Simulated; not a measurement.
# Si: a stacking-fault curve

This session takes Si and sets out to slide the crystal rigidly across a (0 1 1) plane.

Program: an electronic-structure code. Level of theory: DFT r2SCAN, scalar-relativistic, plane waves, PAW. These are calculated values, not measurements.

2 further runs of the same task are left out: 2 set aside as unsound or not needed. Runs told in other sessions of the task aren't counted.

### 1 Starting point

The structure is cubic, space group Ia-3 (No. 206). The conventional cell has a = 6.647 Å, b = 6.647 Å, c = 6.647 Å, α = 90.00°, β = 90.00°, γ = 90.00°. Around Si (site symmetry 3) lie 4 Si at 2.32 to 2.39 Å.

Structure file:

```xyz
16
Lattice="-3.3236 3.3236 -3.3236 -3.3236 -3.3236 3.3236 0.0000 6.6472 6.6472" Properties=species:S:1:pos:R:3 pbc="T T T"
Si   -5.9779    0.6694    0.6694
Si   -2.6542    3.9930    3.9930
Si   -3.9930   -0.6694    3.9930
Si   -3.9930    5.9779    3.9930
Si   -2.6542    2.6542   -0.6694
Si   -2.6542    2.6542    5.9779
Si   -3.9930    0.6694   -0.6694
Si   -0.6694    3.9930    2.6542
Si   -3.9930    2.6542    2.6542
Si   -0.6694    5.9779    5.9779
Si   -2.6542    0.6694    2.6542
Si   -2.6542    7.3166    2.6542
Si   -3.9930    3.9930    0.6694
Si   -3.9930    3.9930    7.3166
Si   -2.6542   -0.6694    0.6694
Si   -5.9779    2.6542    3.9930
```

It is built from the cell relaxed beforehand with the same method (18.36 Å³/atom).

### 2 The reference cell

The cell is repeated 2 times, 16 atoms in all. The reference gives a free energy of -10222.0907 eV, pressure 0.02 GPa, largest force 0.009 eV/Å and gap on the mesh none (metal). It was computed beforehand with the settings of the runs below.

### 3 Setting up a stacking-fault curve

The cut lies on the cell's a–b face, a (0 1 1) plane of area 31.24 Å², between layers 0.95 Å apart (Si below, Si above); the cell is 9.4 Å thick. Vector c is tilted by f times 1·a − 1·b (length 9.401 Å) with the atoms' Cartesian places fixed: one unrelaxed fault per cell.

### 4 At f = 0.167

input.yaml

```yaml
crystal:
  lattice:
    - [-3.3236145453, 3.3236145453, -3.3236145453]
    - [-3.3236145453, -3.3236145453, 3.3236145453]
    - [0.0, 7.75532218, 5.5391360012]
  atoms:
    - { symbol: Si, position: [0.7490951681, 1.0495051801, 0.9010498259] }
    - { symbol: Si, position: [0.3324451681, 0.4661551801, 0.4010498259] }
    - { symbol: Si, position: [0.241606655, 0.9597929968, 0.05035] }
    - { symbol: Si, position: [0.658256655, 0.5431429968, 0.55035] }
    - { symbol: Si, position: [0.4909934901, 0.3076068581, 0.9496501741] }
    - { symbol: Si, position: [0.0743434901, 0.7242568581, 0.4496501741] }
    - { symbol: Si, position: [0.5679813068, 0.633418345, 0.80035] }
    - { symbol: Si, position: [0.1513313068, 0.050068345, 0.30035] }
    - { symbol: Si, position: [0.5674181419, 0.6339815099, 0.1996501741] }
    - { symbol: Si, position: [-0.0159318581, 0.2173315099, 0.6996501741] }
    - { symbol: Si, position: [0.241606655, 0.5569936932, 0.05035] }
    - { symbol: Si, position: [0.658256655, 0.1403436932, 0.55035] }
    - { symbol: Si, position: [0.8255198199, 0.3758798319, 0.1510498259] }
    - { symbol: Si, position: [0.2421698199, 0.9592298319, 0.6510498259] }
    - { symbol: Si, position: [0.1651820032, 0.633418345, 0.80035] }
    - { symbol: Si, position: [0.7485320032, 1.050068345, 0.30035] }
basis:
  ecutwfc: 500
kpoints:
  mp_grid: { grid: [7, 7, 4] }
hamiltonian:
  xc: r2scan
scf:
  occupations: { method: gaussian, width: 0.15 }
output:
  forces: true
  stress: true
  eigenvalues: true
```

Command:

```
> dft run input.yaml --threads 2 --pin off --max-ram 5120MiB --backend cpu --events-out ev --progress --plain --runs-dir out
```

The program printed:

```text
Warning: RAYON_NUM_THREADS=2 ignored (pool sized by the plan → 2); use --threads N
Engine: dft, aarch64-unknown-linux-gnu
Pseudopotentials: kind: paw
Pseudopotential: Si, paw, valence charge 4, recommended cutoff 500 eV (meta_gga), Si.paw
Functional definition: r2SCAN
  parameter k0 = 0.174
  parameter k1 = 0.065
  parameter a1 = 4.9479
  exchange = r2scan_x(k0 = k0, k1 = k1, a1 = a1)
  correlation = r2scan_c
Crystal: 16 atoms, lattice volume = 293.712 Å³
Basis set: ecut = 500 eV, 7473 PW (Γ), exchange–correlation on 180×180×288 points (64 copies of the dense FFT grid, shifted against one another)
Bands: 48, of which v1, the nominal top of the filled ones, is band 32 counted from 1 (31 counted from 0)
Symmetry: 1 space group operations
Space group: P1 (ITA 1), of the structure as read, at distance tolerance 6.6e-5 Å
k-points: 99 of 196 (time reversal used)
Non-local potential: Si, projectors of the file, l = 0: 2, l = 1: 2, l = 2: 2
PAW form: soft (Blöchl's): semilocal exchange-correlation on the pseudo side does not see the compensation charge
PAW frozen core: Si, regenerated for the run's functional (the file was generated under x = pbe(κ = 0.804, μ = 0.2195149727645171), c = pbe(β = 0.06672455060314922))
PAW one-centre angular grid: Si, 302 points (default); XC on 160 Gauss nodes
Initial density: superposition of atomic densities (neutral atoms: chi_scale 0, normalization atom), corrected by the library's trained network
Initial wavefunctions: pseudopotential atomic-orbital guess
Functional: x = r2scan, c = r2scan; τ floored in thin density (d = 2e-4 eV/Å³)
SCF iter   1: F=—  HF=-10218.052405 eV  |F-HF|=—  |Δ(HF+E_count)|=         —  Δρ=4.64e-3  dr2=7.28e-2  dr2_τ=8.74e-2  ethr=1.77e-3  ⟨swp⟩=8.3  Hψ=24943  notcnv=0
preconditioner: auto → Kerker (q_TF=auto, 2.116 Å⁻¹)  [metal: Δε(μ)=0.006 eV  Ē_g=8.080 eV  σ=0.150 eV  W_gap=0.02  n_scr=42 (ndim 8)  ℏωp=17.3 eV  f_vac=0.000  D(μ)=5.23/eV (n_scr^D=28)]
SCF iter   2: F=—  HF=-10218.208897 eV  |F-HF|=—  |Δ(HF+E_count)|=   1.56e-1  Δρ=3.17e-3  dr2=3.11e-2  dr2_τ=7.23e-5  ethr=1.14e-4  ⟨swp⟩=2.0  Hψ=8724  notcnv=0  defer=5
SCF iter   3: F=—  HF=-10218.207625 eV  |F-HF|=—  |Δ(HF+E_count)|=   1.27e-3  Δρ=4.03e-4  dr2=5.74e-4  dr2_τ=1.94e-5  ethr=4.85e-5  ⟨swp⟩=2.9  Hψ=7223  notcnv=0  defer=5
SCF iter   4: F=—  HF=-10218.208121 eV  |F-HF|=—  |Δ(HF+E_count)|=   4.96e-4  Δρ=1.80e-4  dr2=1.24e-4  dr2_τ=6.09e-7  ethr=8.97e-7  ⟨swp⟩=2.6  Hψ=7783  notcnv=0  defer=5
SCF iter   5: F=—  HF=-10218.208207 eV  |F-HF|=—  |Δ(HF+E_count)|=   8.59e-5  Δρ=4.23e-5  dr2=6.97e-6  dr2_τ=4.56e-8  ethr=1.94e-7  ⟨swp⟩=2.1  Hψ=6547  notcnv=0  defer=5
SCF iter   6: F=—  HF=-10218.208211 eV  |F-HF|=—  |Δ(HF+E_count)|=   3.53e-6  Δρ=6.98e-6  dr2=1.85e-7  dr2_τ=2.09e-9  ethr=1.09e-8  ⟨swp⟩=2.0  Hψ=7144  notcnv=0  defer=8
SCF iter   7: F=-10218.208211 eV  HF=-10218.208211 eV  |F-HF|=3.65e-9  |Δ(HF+E_count)|=   1.65e-7  Δρ=1.46e-6  dr2=8.48e-9  dr2_τ=4.84e-11  ethr=1.56e-10  ⟨swp⟩=11.9  Hψ=24895  notcnv=0
SCF 1 converged in 7 iterations: F = -10218.208211 eV  dr2 = 8.48e-9
SCF converged after 7 iterations
Free energy (F): -10218.208211 eV
Harris-Foulkes:  -10218.208211 eV  (|F-HF|=3.65e-9)
Internal energy: -10218.148987 eV  (E = F + TS)
E sigma→0 (E₀):  -10218.178599 eV
Entropy (-TS):   -0.059223 eV (-3.701 meV/atom)
Fermi energy:    7.488593 eV
--- Per-component energies (eV) ---
  E_band       = 116.869860
  E_kinetic    = 646.144027
  E_local      = -294.703834  (includes V_loc(G=0)·N_el)
  E_nonlocal   = 398.193281
  E_hartree    = 84.601194
  E_xc         = -823.973737
  E_vxc        = -796.695131  (∫ρ·V_xc dr)
  E_paw        = -8309.091091  (= ΣΔE_a)
  E_vpaw       = -36.924743  (= ΣTr[D̂ρ^β])
  E_aug_tail   = 0.000075  (compensation charges beyond the density's cutoff)
  E_vtau       = 31.653727  (kinetic-family band-sum trace: ∫τ·v_τ [+ j·A + Jᵃ·Aᵃ] dr)
  E_ewald      = -1918.095975
  E_core_change = -1.222928  (= ΣΔE_core)
  E_smearing   = -0.059223  (= −TS)
  E_closure    = 0.000000  (closes the sum)
  Σ components = -10218.208211   (vs F -10218.208211, Δ=0.00e0)
--- Forces (eV/Å), atoms counted from 1 ---
  atom   1  Si    -0.27448794     0.99695331     0.38577226
  atom   2  Si     0.24657184     0.08896008     0.03079985
  atom   3  Si     0.68677340    -0.35262945     0.75172311
  atom   4  Si    -0.28157413    -0.18337554    -0.04598537
  atom   5  Si    -0.55144817     0.28578708    -0.58918871
  atom   6  Si     0.18105243    -0.13273377    -0.11900850
  atom   7  Si    -0.33488411    -0.17361833    -0.60335501
  atom   8  Si    -0.18164556     0.10336142    -0.00716302
  atom   9  Si    -0.34299824     0.13985550     0.13614706
  atom  10  Si    -0.32913974     0.15269857    -0.06814477
  atom  11  Si     0.27327574    -0.10603652     0.59181889
  atom  12  Si     0.22942523     0.07447919     0.04949387
  atom  13  Si     0.31725224    -0.51329393    -0.66953755
  atom  14  Si    -0.14246610     0.01353701    -0.04289837
  atom  15  Si     0.31639419    -0.22417688     0.21517688
  atom  16  Si     0.18789846    -0.16976378    -0.01564153
  max |Σ_I F_I| component: 9.11e-6 eV/Å
--- Stress (GPa, compression-positive) ---
        1.774623       0.966349       0.808702
        0.966349      -1.393964      -0.218915
        0.808702      -0.218915       0.835250
  P = ⅓ Tr σ = 0.4053 GPa (4.053 kbar)
--- Band table (eV; the first three rows and the last of 99) ---
  k-point 0: bands = ["-6.0577", "-4.5559", "-4.3027", "-2.0984", "-1.9100", "-1.3701", "-1.3366", "-0.9646", "-0.5061", "-0.4358", "-0.1440", "0.0884", "0.7475", "0.8906", "1.7893", "2.1014", "2.3724", "2.6361", "2.8466", "3.0928", "3.3036", "3.5846", "3.9018", "4.3221", "4.5132", "4.9227", "5.2855", "5.4601", "5.6558", "6.1639", "6.6686", "6.9508", "8.2728", "8.4240", "8.7078", "9.0855", "9.3351", "9.6172", "9.9872", "10.0497", "10.5205", "10.9810", "11.2972", "11.4104", "11.4972", "11.7779", "12.0044", "12.2855"]
  k-point 1: bands = ["-5.9741", "-5.0867", "-3.6028", "-2.0694", "-1.8545", "-1.7134", "-1.4716", "-1.1785", "-0.7140", "-0.1918", "-0.0426", "0.2346", "0.7356", "1.0944", "1.5959", "2.1678", "2.4143", "2.6301", "2.8135", "3.0915", "3.3654", "3.6690", "3.9777", "4.2307", "4.4934", "4.8208", "5.1517", "5.5306", "5.8864", "6.2296", "6.5307", "7.1823", "7.7725", "8.1543", "8.7494", "9.1347", "9.4645", "9.7279", "10.0142", "10.4100", "10.6351", "10.7561", "10.9890", "11.1992", "11.4733", "11.6487", "12.1739", "12.3683"]
  k-point 2: bands = ["-5.8301", "-5.4170", "-2.8080", "-2.5469", "-1.9260", "-1.7115", "-1.6138", "-1.3996", "-0.8071", "-0.0319", "0.0705", "0.3562", "0.6967", "1.3821", "1.4598", "1.8682", "2.3446", "2.7626", "3.0301", "3.2012", "3.3668", "3.6132", "3.9288", "4.0747", "4.6915", "4.9723", "5.1166", "5.3800", "5.8422", "6.3119", "6.4482", "7.3408", "7.4903", "8.0477", "8.7100", "9.2449", "9.6381", "9.7600", "9.9024", "10.3225", "10.5826", "10.7311", "10.9548", "11.3720", "11.5491", "11.7395", "11.8558", "12.2341"]
  k-point 98: bands = ["-5.3042", "-4.5627", "-3.9535", "-3.1060", "-2.7435", "-2.3701", "-2.1277", "-1.2381", "-0.7636", "-0.4857", "-0.1985", "0.4313", "0.8365", "1.3336", "2.3375", "2.4539", "2.8349", "3.2391", "3.7622", "3.8234", "4.1349", "4.2892", "4.5375", "4.7313", "4.8835", "5.1398", "5.3517", "5.6216", "5.9064", "6.3095", "6.8462", "7.4701", "7.6186", "8.0421", "8.2304", "8.5849", "8.8698", "9.0657", "9.3123", "9.8384", "9.9294", "10.2717", "10.4605", "10.6369", "10.9646", "11.1539", "11.3710", "11.6253"]
```

Wall time 1.8 min (2 threads of Arm Neoverse V2, shared host); peak memory 1.8 GiB.

### 5 Point f = 0.500

input.yaml

```yaml
crystal:
  lattice:
    - [-3.3236145453, 3.3236145453, -3.3236145453]
    - [-3.3236145453, -3.3236145453, 3.3236145453]
    - [0.0, 9.9708436359, 3.3236145453]
  atoms:
    - { symbol: Si, position: [0.4487752611, 1.349825087, 0.9010498259] }
    - { symbol: Si, position: [0.1987752611, 0.599825087, 0.4010498259] }
    - { symbol: Si, position: [0.224825, 0.9765746518, 0.05035] }
    - { symbol: Si, position: [0.474825, 0.7265746518, 0.55035] }
    - { symbol: Si, position: [0.1744750871, 0.6241252611, 0.9496501741] }
    - { symbol: Si, position: [-0.0755249129, 0.8741252611, 0.4496501741] }
    - { symbol: Si, position: [0.3012246518, 0.900175, 0.80035] }
    - { symbol: Si, position: [0.0512246518, 0.150175, 0.30035] }
    - { symbol: Si, position: [0.5008747388, 0.700524913, 0.1996501741] }
    - { symbol: Si, position: [-0.2491252611, 0.4505249129, 0.6996501741] }
    - { symbol: Si, position: [0.224825, 0.5737753482, 0.05035] }
    - { symbol: Si, position: [0.474825, 0.3237753482, 0.55035] }
    - { symbol: Si, position: [0.775174913, 0.4262247388, 0.1510498259] }
    - { symbol: Si, position: [0.0251749129, 1.1762247388, 0.6510498259] }
    - { symbol: Si, position: [-0.1015746518, 0.900175, 0.80035] }
    - { symbol: Si, position: [0.6484253482, 1.150175, 0.30035] }
basis:
  ecutwfc: 500
kpoints:
  mp_grid: { grid: [7, 7, 4] }
hamiltonian:
  xc: r2scan
scf:
  occupations: { method: gaussian, width: 0.15 }
output:
  forces: true
  stress: true
  eigenvalues: true
```

Command:

```
> dft run input.yaml --threads 2 --pin off --max-ram 5120MiB --backend cpu --events-out ev --progress --plain --runs-dir out
```

The program printed:

```text
[... 31 lines left out ...]
SCF 1 converged in 7 iterations: F = -10194.430316 eV  dr2 = 4.96e-8
SCF converged after 7 iterations
Free energy (F): -10194.430316 eV
Harris-Foulkes:  -10194.430316 eV  (|F-HF|=1.61e-8)
Internal energy: -10194.373691 eV  (E = F + TS)
E sigma→0 (E₀):  -10194.402003 eV
Entropy (-TS):   -0.056625 eV (-3.539 meV/atom)
Fermi energy:    7.320777 eV
--- Per-component energies (eV) ---
  E_band       = 99.185647
  E_kinetic    = 674.936912
  E_local      = -452.320586  (includes V_loc(G=0)·N_el)
  E_nonlocal   = 424.514937
  E_hartree    = 135.451125
  E_xc         = -834.695837
  E_vxc        = -810.654838  (∫ρ·V_xc dr)
  E_paw        = -8313.548871  (= ΣΔE_a)
  E_vpaw       = -40.534466  (= ΣTr[D̂ρ^β])
  E_aug_tail   = 0.000076  (compensation charges beyond the density's cutoff)
  E_vtau       = 32.341710  (kinetic-family band-sum trace: ∫τ·v_τ [+ j·A + Jᵃ·Aᵃ] dr)
  E_ewald      = -1827.488520
  E_core_change = -1.222928  (= ΣΔE_core)
  E_smearing   = -0.056625  (= −TS)
  E_closure    = 0.000000  (closes the sum)
  Σ components = -10194.430316   (vs F -10194.430316, Δ=0.00e0)
--- Forces (eV/Å), atoms counted from 1 ---
  atom   1  Si     0.57742831     0.84792673    -6.06055695
  atom   2  Si    -0.00342409     0.16046234    -0.14715125
  atom   3  Si    -6.39923658     0.60445049     6.39948778
  atom   4  Si    -0.23492310    -0.33144437    -0.21037877
  atom   5  Si     5.87318325   -72.63074173    -5.84676383
  atom   6  Si     0.23324640    -0.24987042    -0.23342674
  atom   7  Si     0.01400684    -0.65586843    -0.16646703
  atom   8  Si     0.13158498     0.38770860     0.05222862
  atom   9  Si    -0.68246631     0.05028220    -0.04707227
  atom  10  Si    -0.53799924     0.04247122     0.04336840
  atom  11  Si     0.12006519    71.77645073     5.99054073
  atom  12  Si     0.22249746     0.12946212     0.14760017
  atom  13  Si     0.40890565     0.11938082    -0.06815506
  atom  14  Si     0.03654025     0.38599683    -0.02408141
  atom  15  Si    -0.00801672    -0.43002381     0.39266466
  atom  16  Si     0.24852844    -0.20659348    -0.22186502
  max |Σ_I F_I| component: 7.92e-5 eV/Å
--- Stress (GPa, compression-positive) ---
        4.863830       0.184961      -4.177623
        0.184961      53.986806       1.298046
       -4.177623       1.298046       8.539713
  P = ⅓ Tr σ = 22.4634 GPa (224.634 kbar)
--- Band table (eV; the first three rows and the last of 99) ---
  k-point 0: bands = ["-7.7739", "-5.2754", "-4.4489", "-3.4709", "-2.4328", "-1.8032", "-1.6747", "-1.5838", "-0.9879", "-0.3067", "-0.1227", "0.1526", "0.4648", "1.2141", "1.3833", "1.7039", "2.1341", "2.3836", "2.6854", "2.7643", "3.3695", "3.5137", "3.7276", "4.2516", "4.3055", "4.7652", "4.8895", "5.7106", "6.0978", "6.4332", "6.8669", "7.2800", "7.8925", "8.2277", "8.6790", "8.9364", "9.1800", "9.5245", "9.7459", "9.8690", "10.1909", "10.5170", "10.9834", "11.1836", "11.1894", "11.3945", "11.5841", "11.9018"]
  k-point 1: bands = ["-7.7675", "-5.4160", "-4.1738", "-3.4808", "-2.6476", "-1.7619", "-1.6712", "-1.3942", "-1.0374", "-0.4356", "-0.2495", "0.1775", "0.2663", "1.1906", "1.5419", "1.7772", "2.2412", "2.3574", "2.7489", "2.9730", "3.1944", "3.5327", "3.7951", "4.3353", "4.4798", "4.7376", "5.1332", "5.7280", "5.9733", "6.1323", "6.6234", "7.0746", "7.5119", "8.1647", "8.5569", "8.9700", "9.3915", "9.5300", "9.8205", "10.0927", "10.3078", "10.4657", "10.7364", "11.0347", "11.3060", "11.4789", "11.9375", "12.0425"]
  k-point 2: bands = ["-7.7609", "-5.5185", "-3.8759", "-3.4898", "-2.9053", "-1.7491", "-1.5934", "-1.2615", "-1.0602", "-0.5299", "-0.4493", "0.0543", "0.3387", "1.0991", "1.6637", "1.9247", "2.0153", "2.4878", "2.7599", "3.0406", "3.5572", "3.6101", "3.9592", "4.3225", "4.3913", "4.6851", "5.0279", "5.5890", "6.0370", "6.4244", "6.6039", "6.7022", "7.2539", "7.7214", "8.0572", "9.0396", "9.6519", "9.7991", "9.9540", "10.1247", "10.5086", "10.6275", "10.6997", "11.1404", "11.2860", "11.4601", "11.8525", "11.9629"]
  k-point 98: bands = ["-7.6226", "-4.7618", "-4.2480", "-3.6900", "-3.0278", "-2.7761", "-2.3187", "-2.1082", "-0.9935", "-0.6121", "-0.2064", "0.2526", "0.7584", "1.2448", "1.6835", "1.7455", "2.4411", "2.9239", "3.2007", "3.4193", "4.2393", "4.3467", "4.6847", "4.7983", "5.0776", "5.1704", "5.4360", "5.6597", "5.8617", "6.3247", "6.6281", "7.4134", "7.5818", "7.9007", "8.1738", "8.4253", "8.6090", "9.0340", "9.2047", "9.4882", "9.7871", "10.1454", "10.5168", "10.7354", "10.8510", "11.0493", "11.1713", "11.4988"]
```

Wall time 1.9 min (2 threads of Arm Neoverse V2, shared host); peak memory 1.9 GiB.

(Part 1 of 2 ends here.)
